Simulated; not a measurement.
# LiTa2CuO6: the cost of one run

Computed with an electronic-structure code (DFT PBE+D3(BJ), scalar-relativistic, plane waves, PAW, unless a step's input says otherwise).

2 further runs of the same task are left out: 2 set aside as unsound or not needed.

**1. The starting structure**

The structure is trigonal, space group R3 (No. 146). The conventional cell has a = 5.230 Å, b = 5.230 Å, c = 14.108 Å, α = 90.00°, β = 90.00°, γ = 120.00°. Li (site symmetry 3) has 6 O at 2.06 to 2.31 Å as nearest neighbours. Ta (site symmetry 3) has 6 O at 1.97 to 2.06 Å as nearest neighbours. Ta (site symmetry 3) has 6 O at 1.95 to 2.09 Å as nearest neighbours. Around Cu (site symmetry 3) lie 3 O at 2.04 Å. O (site symmetry 1) is surrounded by 2 Ta at 1.97 to 2.09 Å and 1 Cu at 2.04 Å and 1 Li at 2.31 Å. O (site symmetry 1) has 2 Ta at 1.95 to 2.06 Å and 1 Li at 2.06 Å as nearest neighbours.

As a file:

```cif
data_structure
_symmetry_space_group_name_H-M 'R3:H'
_symmetry_Int_Tables_number 146
_cell_length_a 5.2296
_cell_length_b 5.2296
_cell_length_c 14.1080
_cell_angle_alpha 90.000
_cell_angle_beta 90.000
_cell_angle_gamma 120.000
_cell_volume 334.14
loop_
_atom_site_label
_atom_site_type_symbol
_atom_site_symmetry_multiplicity
_atom_site_Wyckoff_symbol
_atom_site_fract_x
_atom_site_fract_y
_atom_site_fract_z
_atom_site_occupancy
Li1 Li 3 a 0.66667 0.33333 0.12509 1
Ta1 Ta 3 a 0.33333 0.66667 0.16910 1
Ta2 Ta 3 a 0.00000 0.00000 0.00710 1
Cu1 Cu 3 a 0.00000 0.00000 0.26529 1
O1 O 9 b 0.39096 0.00908 0.24409 1
O2 O 9 b 0.66427 0.95776 0.08038 1
```

The structure comes from the Materials Project (structure only).

(A quick probe on a coarse mesh, which set the mesh and smearing, is not shown.)

**3. The relaxation**

Input file input.yaml:

```yaml
crystal:
  lattice:
    - [2.6148031238, 1.5096572874, 4.7026683237]
    - [-2.6148031238, 1.5096572874, 4.7026683237]
    - [0.0, -3.0193145748, 4.7026683237]
  atoms:
    - { symbol: Li, position: [0.791758, 0.791758, 0.791758] }
    - { symbol: Ta, position: [0.502435, 0.502435, 0.502435] }
    - { symbol: Ta, position: [0.007102, 0.007102, 0.007102] }
    - { symbol: Cu, position: [0.265286, 0.265286, 0.265286] }
    - { symbol: O, position: [0.635048, 0.862219, 0.235007] }
    - { symbol: O, position: [0.235007, 0.635048, 0.862219] }
    - { symbol: O, position: [0.862219, 0.235007, 0.635048] }
    - { symbol: O, position: [0.744651, 0.373875, 0.122621] }
    - { symbol: O, position: [0.122621, 0.744651, 0.373875] }
    - { symbol: O, position: [0.373875, 0.122621, 0.744651] }
basis:
  ecutwfc: 420
kpoints:
  mp_grid: { grid: [6, 6, 6] }
hamiltonian:
  xc: pbe
  dispersion: d3bj
scf:
  occupations: { method: gaussian, width: 0.02 }
output:
  forces: true
  stress: true
  eigenvalues: true
relax:
  adjacent_minimum: "off"
  f_tol: 0.02
  max_steps: 70
  cell: { stress_tol: 0.1 }
```

Run with:

```bash
$ dft run input.yaml --threads 2 --pin off --max-ram 5120MiB --backend cpu --events-out ev --progress --plain --runs-dir out
```

Q: Estimate wall time and peak memory on 2 threads of Arm Neoverse V2, shared host.

About 1.8 min, with a peak of 0.51 GiB.
